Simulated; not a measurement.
# SnSb4: one candidate of a structure search, part 3 of 3

Where does this trial cell of SnSb4 go when cell and atoms are let free?

DFT PBE, scalar-relativistic, plane waves, PAW.

### 4 Final relaxation

The end of the coarse run is made exact in the group found at a tolerance of 0.06 Å and reduced to its primitive cell.

File input.yaml:

```yaml
crystal:
  lattice:
    - [-3.4853458235, 3.4853458235, 3.4853458235]
    - [3.4853458235, -3.4853458235, 3.4853458235]
    - [3.4853458235, 3.4853458235, -3.4853458235]
  atoms:
    - { symbol: Sn, position: [0.0, 0.0, 0.0] }
    - { symbol: Sb, position: [0.0, 0.5, 0.0] }
    - { symbol: Sb, position: [0.5, 0.5, 0.5] }
    - { symbol: Sb, position: [0.0, 0.0, 0.5] }
    - { symbol: Sb, position: [0.5, 0.0, 0.0] }
basis:
  ecutwfc: 420
kpoints:
  mp_grid: { grid: [8, 8, 8] }
hamiltonian:
  xc: pbe
scf:
  occupations: { method: gaussian, width: 0.1 }
output:
  forces: true
  stress: true
  eigenvalues: true
  write_density: true
  write_potential: true
  elf: true
  volumetric_format: npy
relax:
  adjacent_minimum: "off"
  f_tol: 0.01
  max_steps: 80
  cell: { stress_tol: 0.05 }
```

Started as:

```
dft run input.yaml --threads 1 --pin off --max-ram 2048MiB --backend cpu --events-out ev --progress --plain --runs-dir out
```

Output:

```text
Warning: RAYON_NUM_THREADS=1 ignored (pool sized by the plan → 1); use --threads N
Engine: dft, aarch64-unknown-linux-gnu
Pseudopotentials: kind: paw
Pseudopotential: Sn, paw, valence charge 14, recommended cutoff 420 eV (normal), Sn.paw
Pseudopotential: Sb, paw, valence charge 15, recommended cutoff 420 eV (normal), Sb.paw
Functional definition: PBE
  parameter kappa = 0.804
  parameter beta = 0.06672455060314922
  exchange = pbe_x(kappa = kappa, mu = beta*pi^2/3)
  correlation = pbe_c(beta = beta)
Crystal: 5 atoms, lattice volume = 169.355 Å³
Basis set: ecut = 420 eV, 3319 PW (Γ), exchange–correlation on 90×90×90 points (8 copies of the dense FFT grid, shifted against one another)
Bands: 45, of which v1, the nominal top of the filled ones, is band 37 counted from 1 (36 counted from 0)
Symmetry: 48 space group operations
Space group: Im-3m (ITA 229), of the structure as read, at distance tolerance 5.5e-5 Å
k-points: 29 of 512
Non-local potential: Sn, projectors of the file, l = 0: 2, l = 1: 2, l = 2: 2, l = 3: 2
Non-local potential: Sb, projectors of the file, l = 0: 2, l = 1: 2, l = 2: 2, l = 3: 2
PAW form: soft (Blöchl's): semilocal exchange-correlation on the pseudo side does not see the compensation charge
PAW one-centre angular grid: Sn, 590 points (default); XC on 64 Gauss nodes
PAW one-centre angular grid: Sb, 590 points (default); XC on 64 Gauss nodes
Initial density: superposition of atomic densities (neutral atoms: chi_scale 0, normalization atom), corrected by the library's trained network
Initial wavefunctions: pseudopotential atomic-orbital guess
Functional: x = pbe(κ = 0.804, μ = 0.2195149727645171), c = pbe(β = 0.06672455060314922)
SCF iter   1: F=—  HF=-31960.233749 eV  |F-HF|=—  |Δ(HF+E_count)|=         —  Δρ=1.05e-3  dr2=2.93e-3  ethr=1.77e-3  ⟨swp⟩=7.9  Hψ=5307  notcnv=0
preconditioner: auto → LDOS  [metal: Δε(μ)=0.037 eV  Ē_g=7.307 eV  σ=0.100 eV  W_gap=0.21  n_scr=42 (ndim 8)  ℏωp=14.0 eV  f_vac=0.042  D(μ)=4.90/eV (n_scr^D=42)  β→1.0]
SCF iter   2: F=—  HF=-31960.232277 eV  |F-HF|=—  |Δ(HF+E_count)|=   1.47e-3  Δρ=1.11e-3  dr2=1.30e-3  ethr=3.96e-6  ⟨swp⟩=2.0  Hψ=2620  notcnv=0
SCF iter   3: F=—  HF=-31960.231452 eV  |F-HF|=—  |Δ(HF+E_count)|=   8.25e-4  Δρ=1.83e-4  dr2=8.05e-5  ethr=1.75e-6  ⟨swp⟩=2.0  Hψ=2322  notcnv=0
SCF iter   4: F=—  HF=-31960.231510 eV  |F-HF|=—  |Δ(HF+E_count)|=   5.87e-5  Δρ=1.24e-4  dr2=1.79e-5  ethr=1.09e-7  ⟨swp⟩=2.0  Hψ=2327  notcnv=0
SCF iter   5: F=—  HF=-31960.231501 eV  |F-HF|=—  |Δ(HF+E_count)|=   9.71e-6  Δρ=2.99e-5  dr2=1.38e-6  ethr=2.42e-8  ⟨swp⟩=2.0  Hψ=2323  notcnv=0
SCF iter   6: F=—  HF=-31960.231500 eV  |F-HF|=—  |Δ(HF+E_count)|=   4.94e-7  Δρ=9.54e-6  dr2=1.03e-7  ethr=1.86e-9  ⟨swp⟩=2.0  Hψ=1736  notcnv=0
SCF iter   7: F=-31960.231500 eV  HF=-31960.231500 eV  |F-HF|=8.00e-10  |Δ(HF+E_count)|=   3.77e-8  Δρ=9.92e-7  dr2=1.82e-9  ethr=1.35e-10  ⟨swp⟩=13.2  Hψ=8439  notcnv=0
SCF 1 converged in 7 iterations: F = -31960.231500 eV  dr2 = 1.82e-9
relax step   1: F+E_penalty+E_count = -31960.23150015 eV  Δ(F+E_penalty+E_count) = +0.000e0 eV  max|allowed force component| = 3.151e-29 eV/Å  Δτ_max = 0.0000 Å  P = -0.374 GPa  Ω = 169.355 Å³  (7 SCF iters, dr2 threshold 1.00e-7 eV, accepted)
Crystal: 5 atoms, lattice volume = 167.432 Å³
Initial density: handed on by an earlier stage of this run
Initial wavefunctions: those handed on with the density
iter 1 solved again at ethr=3.47e-7 eV; its pass at ethr=3.10e-3 eV (dr2=2.57e-4 eV) is discarded
SCF iter   1: F=—  HF=-31960.233453 eV  |F-HF|=—  |Δ(HF+E_count)|=         —  Δρ=1.67e-4  dr2=1.22e-4  ethr=3.47e-7  ⟨swp⟩=3.1  Hψ=6390  notcnv=0
preconditioner: auto → LDOS  [metal: Δε(μ)=0.026 eV  Ē_g=7.352 eV  σ=0.100 eV  W_gap=0.14  n_scr=42 (ndim 8)  ℏωp=14.1 eV  f_vac=0.041  D(μ)=4.87/eV (n_scr^D=42)  β→1.0]
SCF iter   2: F=—  HF=-31960.233436 eV  |F-HF|=—  |Δ(HF+E_count)|=   1.69e-5  Δρ=5.26e-5  dr2=7.66e-6  ethr=1.65e-7  ⟨swp⟩=2.0  Hψ=1563  notcnv=0
SCF iter   3: F=—  HF=-31960.233437 eV  |F-HF|=—  |Δ(HF+E_count)|=   1.02e-6  Δρ=1.04e-5  dr2=4.09e-7  ethr=1.03e-8  ⟨swp⟩=2.0  Hψ=1614  notcnv=0
SCF iter   4: F=-31960.233437 eV  HF=-31960.233437 eV  |F-HF|=1.46e-10  |Δ(HF+E_count)|=   3.30e-8  Δρ=2.42e-6  dr2=1.31e-8  ethr=4.73e-10  ⟨swp⟩=11.1  Hψ=8860  notcnv=0
SCF 2 converged in 4 iterations: F = -31960.233437 eV  dr2 = 1.31e-8
relax step   2: F+E_penalty+E_count = -31960.23343742 eV  Δ(F+E_penalty+E_count) = -1.937e-3 eV  max|allowed force component| = 1.948e-29 eV/Å  Δτ_max = 0.0000 Å  P = +0.117 GPa  Ω = 167.432 Å³  energy of the carried Pulay correction = +3.609e-4 eV  (4 SCF iters, dr2 threshold 3.50e-7 eV, accepted)
Crystal: 5 atoms, lattice volume = 167.886 Å³
iter 1 solved again at ethr=3.38e-8 eV; its pass at ethr=3.10e-3 eV (dr2=2.50e-5 eV) is discarded
SCF iter   1: F=—  HF=-31960.233515 eV  |F-HF|=—  |Δ(HF+E_count)|=         —  Δρ=4.03e-5  dr2=7.05e-6  ethr=3.38e-8  ⟨swp⟩=3.0  Hψ=6211  notcnv=0
preconditioner: auto → LDOS  [metal: Δε(μ)=0.030 eV  Ē_g=7.340 eV  σ=0.100 eV  W_gap=0.17  n_scr=42 (ndim 8)  ℏωp=14.0 eV  f_vac=0.043  D(μ)=4.89/eV (n_scr^D=42)  β→1.0]
SCF iter   2: F=—  HF=-31960.233514 eV  |F-HF|=—  |Δ(HF+E_count)|=   9.35e-7  Δρ=1.25e-5  dr2=4.34e-7  ethr=9.53e-9  ⟨swp⟩=2.0  Hψ=1565  notcnv=0
SCF iter   3: F=-31960.233514 eV  HF=-31960.233514 eV  |F-HF|=7.65e-9  |Δ(HF+E_count)|=   6.17e-8  Δρ=2.83e-6  dr2=2.47e-8  ethr=4.60e-11  ⟨swp⟩=11.6  Hψ=8755  notcnv=0
SCF 3 converged in 3 iterations: F = -31960.233514 eV  dr2 = 2.47e-8
relax step   3: F+E_penalty+E_count = -31960.23351408 eV  Δ(F+E_penalty+E_count) = -7.667e-5 eV  max|allowed force component| = 8.783e-29 eV/Å  Δτ_max = 0.0000 Å  P = -0.002 GPa  Ω = 167.886 Å³  energy of the carried Pulay correction = +2.755e-4 eV  (3 SCF iters, dr2 threshold 3.41e-8 eV, accepted)
Initial wavefunctions: pseudopotential atomic-orbital guess (no wavefunctions were taken with the density)
iter 1 solved again at ethr=5.71e-7 eV; its pass at ethr=3.10e-3 eV (dr2=4.22e-4 eV) is discarded
SCF iter   1: F=—  HF=-31960.233197 eV  |F-HF|=—  |Δ(HF+E_count)|=         —  Δρ=7.54e-6  dr2=3.70e-8  ethr=5.71e-7  ⟨swp⟩=3.0  Hψ=8147  notcnv=0
eigensolver tolerance schedule: the retry pair's looser diagonalisation over-reported the residual by 11426.89 of it (diagonalisation noise at an unbounded share of the residual, at the tolerance the schedule requests for it); recorded, not acted on — ethr = c·dr2/N_el stays at c = 1.0e-1
SCF iter   2: F=—  HF=-31960.233233 eV  |F-HF|=—  |Δ(HF+E_count)|=   3.67e-5  Δρ=2.88e-6  dr2=1.82e-8  ethr=5.00e-11  ⟨swp⟩=3.8  Hψ=3502  notcnv=0
SCF iter   3: F=—  HF=-31960.233233 eV  |F-HF|=—  |Δ(HF+E_count)|=   5.41e-9  Δρ=1.00e-6  dr2=2.87e-9  ethr=2.46e-11  ⟨swp⟩=3.0  Hψ=2643  notcnv=0
SCF iter   4: F=—  HF=-31960.233233 eV  |F-HF|=—  |Δ(HF+E_count)|=  3.35e-10  Δρ=5.71e-7  dr2=3.11e-10  ethr=3.87e-12  ⟨swp⟩=2.9  Hψ=2428  notcnv=0
SCF iter   5: F=-31960.233233 eV  HF=-31960.233233 eV  |F-HF|=0.00e0  |Δ(HF+E_count)|=  1.89e-10  Δρ=1.15e-7  dr2=1.88e-11  ethr=1.00e-12  ⟨swp⟩=5.8  Hψ=6993  notcnv=0
SCF 4 converged in 5 iterations: F = -31960.233233 eV  dr2 = 1.88e-11
relax step   4: F+E_penalty+E_count = -31960.23323348 eV  Δ(F+E_penalty+E_count) = +2.806e-4 eV  max|allowed force component| = 1.702e-28 eV/Å  Δτ_max = 0.0000 Å  P = -0.001 GPa  Ω = 167.886 Å³  stress off target by 1.04e-3 GPa  SCF on the basis re-selected at this cell (its energy is not comparable with the rows above)  (5 SCF iters)
basis re-selected at this cell: Δ(F+E_penalty+E_count) = +2.806e-4 eV, ΔP = +0.001 GPa vs the last step (what re-selecting the basis moved, of the pressure what is left beyond the Pulay correction that the steps carried, after the strain that the cell walked since its last selection, with what the two solves' SCF thresholds leave and, on support functions, any second-order correction that the steps lacked; it is no measure of the basis error at this ecutwfc). This SCF's stress stands 1.04e-3 GPa from its target on what of the cell is left free (relax.cell.stress_tol is 5.00e-2 GPa) and its largest allowed force component is 1.70e-28 eV/Å (relax.f_tol is 1.00e-2 eV/Å): within both
SCF converged after 5 iterations
Free energy (F): -31960.233233 eV
Harris-Foulkes:  -31960.233233 eV  (|F-HF|=0.00e0)
Internal energy: -31960.208798 eV  (E = F + TS)
E sigma→0 (E₀):  -31960.221016 eV
Entropy (-TS):   -0.024436 eV (-4.887 meV/atom)
Fermi energy:    8.267685 eV
--- Per-component energies (eV) ---
  E_band       = -888.040637
  E_kinetic    = 1009.555617
  E_local      = -8069.164475  (includes V_loc(G=0)·N_el)
  E_nonlocal   = 1413.193639
  E_hartree    = 3780.985039
  E_xc         = -934.162842
  E_vxc        = -477.844089  (∫ρ·V_xc dr)
  E_paw        = -22433.589500  (= ΣΔE_a)
  E_vpaw       = -2325.751452  (= ΣTr[D̂ρ^β])
  E_aug_tail   = -0.000007  (compensation charges beyond the density's cutoff)
  E_ewald      = -6727.026270
  E_smearing   = -0.024436  (= −TS)
  E_closure    = 0.000000  (closes the sum)
  Σ components = -31960.233233   (vs F -31960.233233, Δ=0.00e0)
--- Forces (eV/Å), atoms counted from 1 ---
  atom   1  Sn     0.00000000     0.00000000     0.00000000
  atom   2  Sb     0.00000000    -0.00000000     0.00000000
  atom   3  Sb     0.00000000     0.00000000    -0.00000000
  atom   4  Sb     0.00000000     0.00000000    -0.00000000
  atom   5  Sb     0.00000000     0.00000000    -0.00000000
  max |Σ_I F_I| component: 6.95e-28 eV/Å
--- Stress (GPa, compression-positive) ---
       -0.001041       0.000000      -0.000000
        0.000000      -0.001041       0.000000
        0.000000      -0.000000      -0.001041
  P = ⅓ Tr σ = -0.0010 GPa (-0.010 kbar)
--- Band table (eV; the first three rows and the last of 29) ---
  k-point 0: bands = ["-20.8970", "-20.8861", "-20.8861", "-20.8757", "-20.8757", "-20.8757", "-20.8581", "-20.8581", "-20.8581", "-20.8393", "-20.8393", "-20.8372", "-20.8372", "-20.8372", "-20.8151", "-20.8151", "-20.8151", "-20.7950", "-20.7950", "-20.7950", "-13.4264", "-13.4264", "-13.4264", "-13.3915", "-13.3915", "-3.5409", "0.1799", "0.1799", "0.1799", "3.0865", "3.4780", "3.4780", "3.4780", "5.5322", "5.5322", "5.5322", "9.5553", "9.5553", "9.5553", "10.6780", "10.6780", "11.4313", "12.4530", "12.4530", "13.4744"]
  k-point 1: bands = ["-20.8959", "-20.8850", "-20.8835", "-20.8763", "-20.8755", "-20.8753", "-20.8592", "-20.8571", "-20.8571", "-20.8383", "-20.8383", "-20.8382", "-20.8373", "-20.8372", "-20.8160", "-20.8151", "-20.8151", "-20.7975", "-20.7961", "-20.7961", "-13.4270", "-13.4268", "-13.4265", "-13.3917", "-13.3917", "-3.4585", "-0.0551", "0.0697", "0.1396", "2.4719", "3.5043", "3.7764", "4.4399", "5.5634", "5.5640", "5.7451", "9.1373", "9.1691", "9.6329", "10.8959", "10.9754", "11.0866", "12.0242", "12.2574", "13.7517"]
  k-point 2: bands = ["-20.8931", "-20.8819", "-20.8781", "-20.8764", "-20.8751", "-20.8742", "-20.8621", "-20.8544", "-20.8543", "-20.8414", "-20.8377", "-20.8375", "-20.8356", "-20.8354", "-20.8185", "-20.8151", "-20.8150", "-20.8044", "-20.7992", "-20.7991", "-13.4285", "-13.4277", "-13.4267", "-13.3920", "-13.3920", "-3.2164", "-0.6520", "-0.1537", "0.0480", "2.0774", "3.5641", "4.5557", "5.5294", "5.6913", "5.9051", "6.3484", "8.2952", "8.4446", "9.7549", "10.1670", "10.9814", "11.4897", "11.8135", "11.8556", "12.7418"]
  k-point 28: bands = ["-20.8846", "-20.8846", "-20.8846", "-20.8822", "-20.8822", "-20.8822", "-20.8620", "-20.8504", "-20.8504", "-20.8504", "-20.8269", "-20.8269", "-20.8262", "-20.8262", "-20.8262", "-20.8174", "-20.8174", "-20.8174", "-20.7917", "-20.7917", "-13.4312", "-13.4312", "-13.4312", "-13.3936", "-13.3936", "-1.5191", "-1.5191", "-1.5191", "-0.7847", "1.6244", "4.1471", "4.1471", "6.3718", "6.3718", "6.3718", "9.2753", "9.2753", "9.2753", "9.8876", "10.7569", "10.7569", "10.7569", "11.3475", "11.3475", "11.3475"]
--- Relaxed structure (3 steps of the walk, 3 accepted, 1 SCFs on fresh bases) ---
  F+E_penalty+E_count = -31960.23323348 eV   max|allowed force component| = 1.702e-28 eV/Å   (the final SCF, on the basis selected at the relaxed cell)
  cell:  # Å, volume = 167.8855 Å³
    - [-3.4752368513804974, 3.4752368513804974, 3.4752368513804974]
    - [3.4752368513804974, -3.4752368513804974, 3.4752368513804974]
    - [3.4752368513804974, 3.4752368513804974, -3.4752368513804974]
  atoms:
    - { symbol: Sn, position: [-2.8420419563944714e-36, -2.064977320224114e-36, -5.497012796681092e-36] }
    - { symbol: Sb, position: [0.0, 0.49999999999999994, 0.0] }
    - { symbol: Sb, position: [0.49999999999999994, 0.49999999999999994, 0.49999999999999994] }
    - { symbol: Sb, position: [0.0, 0.0, 0.49999999999999994] }
    - { symbol: Sb, position: [0.49999999999999994, 0.0, 0.0] }
```

Wall time 48 s (1 thread of Arm Neoverse V2, shared host); peak memory 0.53 GiB.

Relaxation path:

| step | energy from step 1 (eV/cell) | largest force component (eV/Å) | pressure (GPa) | volume (Å³) |
| --- | --- | --- | --- | --- |
| 1 | 0.0000 | 0.0000 | -0.37 | 169.35 |
| 2 | -0.0019 | 0.0000 | 0.12 | 167.43 |
| 3 | -0.0020 | 0.0000 | 0.00 | 167.89 |
| 4 | -0.0017 | 0.0000 | 0.00 | 167.89 |

Step 1 is the start. Step 4 repeats the geometry before it on a plane-wave basis chosen anew for that cell, so its energy need not be comparable with the rows above.

Lengths and angles in the start's conventional setting:

|  | before | after | change |
| --- | --- | --- | --- |
| a (Å) | 6.971 | 6.950 | -0.3 % |
| b (Å) | 6.971 | 6.950 | -0.3 % |
| c (Å) | 6.971 | 6.950 | -0.3 % |
| volume (Å³/atom) | 33.87 | 33.58 | -0.9 % |
| shortest distance (Å) | 3.018 | 3.010 | -0.3 % |
| space group (0.01 Å) | Im-3m | Im-3m | same |

The run keeps the 48 symmetry operations of the start, so it could not have lowered the symmetry.

Axes a, b and c in the maps are those of this run's conventional cell (a, b, c = 6.950, 6.950, 6.950 Å).

Density in a lattice plane of the grid's cell (edges 6.95 and 6.95 Å, at 0.250 of the third edge), which holds Sb.

Ten even steps from ' ' (0.03 e/Å³) to '@' (21.80 e/Å³):
```
                                                
                                                
                                                
          --++--                  --++--        
        ..**@@**..              ..**@@**..      
          --++--                  --++--        
                                                
                                                
                                                
                                                
                                                
                                                
                                                
          --++--                  --++--        
        ..**@@**..              ..**@@**..      
          --++--                  --++--        
                                                
                                                
                                                
                                                
```
Columns run along the first of these edges and rows up along the second, over one cell in 24 and 20 even steps from the bottom left corner. Atoms in the plane (fractional): Sb at (0.75, 0.75), Sb at (0.25, 0.25), Sb at (0.25, 0.75), Sb at (0.75, 0.25).

ELF in the same plane.

Values, 12 rows by 12 columns:
```
0.18 0.30 0.46 0.45 0.53 0.40 0.16 0.40 0.53 0.45 0.46 0.30
0.29 0.46 0.33 0.12 0.34 0.53 0.33 0.53 0.34 0.12 0.33 0.46
0.38 0.45 0.12 0.00 0.12 0.45 0.38 0.45 0.12 0.00 0.12 0.45
0.33 0.53 0.34 0.12 0.33 0.46 0.29 0.46 0.33 0.12 0.34 0.53
0.16 0.40 0.53 0.45 0.46 0.30 0.18 0.30 0.46 0.45 0.53 0.40
0.06 0.16 0.33 0.38 0.29 0.18 0.16 0.18 0.29 0.38 0.33 0.16
0.16 0.40 0.53 0.45 0.46 0.30 0.18 0.30 0.46 0.45 0.53 0.40
0.33 0.53 0.34 0.12 0.33 0.46 0.29 0.46 0.33 0.12 0.34 0.53
0.38 0.45 0.12 0.00 0.12 0.45 0.38 0.45 0.12 0.00 0.12 0.45
0.29 0.46 0.33 0.12 0.34 0.53 0.33 0.53 0.34 0.12 0.33 0.46
0.18 0.30 0.46 0.45 0.53 0.40 0.16 0.40 0.53 0.45 0.46 0.30
0.16 0.18 0.29 0.38 0.33 0.16 0.06 0.16 0.33 0.38 0.29 0.18
```
Columns run along the first of these edges and rows up along the second, over one cell in 12 and 12 even steps from the bottom left corner. Atoms in the plane (fractional): Sb at (0.75, 0.75), Sb at (0.25, 0.25), Sb at (0.25, 0.75), Sb at (0.75, 0.25).

Both are smooth fields of the valence electrons: close to the nuclei they are not physical.

Maxima of ELF outside the ion cores: 0.55 beside Sb, off the lines to its neighbours, 1.4 Å from Sb; 0.45 on the Sb–Sn line, 1.3 Å from Sb.

### 5 What came out

The summary covers parts 1 to 3. Changes of volume or cell count from the first structure of part 1.

| quantity | value |
| --- | --- |
| symmetry at the end (tolerance 0.05 Å) | space group Im-3m (No. 229) |
| conventional cell | a = 6.950 Å, b = 6.950 Å, c = 6.950 Å, α = 90.00°, β = 90.00°, γ = 90.00° |
| volume | 33.58 Å³/atom |
| energy over the elements, grey Sn | +0.39 eV/atom |
| gap on the mesh | none (metal) |

The symmetry goes from space group I-43m (No. 217) to space group Im-3m (No. 229), and the volume per atom shrinks by 5.6 % from the first guess. The formation energy is positive, so the separate elements lie lower. No finished test with a distortion of lower symmetry is shown, so the end may be a saddle point. The runs treat Sb without spin-orbit coupling. Where forces pass 15 eV/Å atoms stand far too close, the PAW spheres overlap strongly and those numbers are rough.
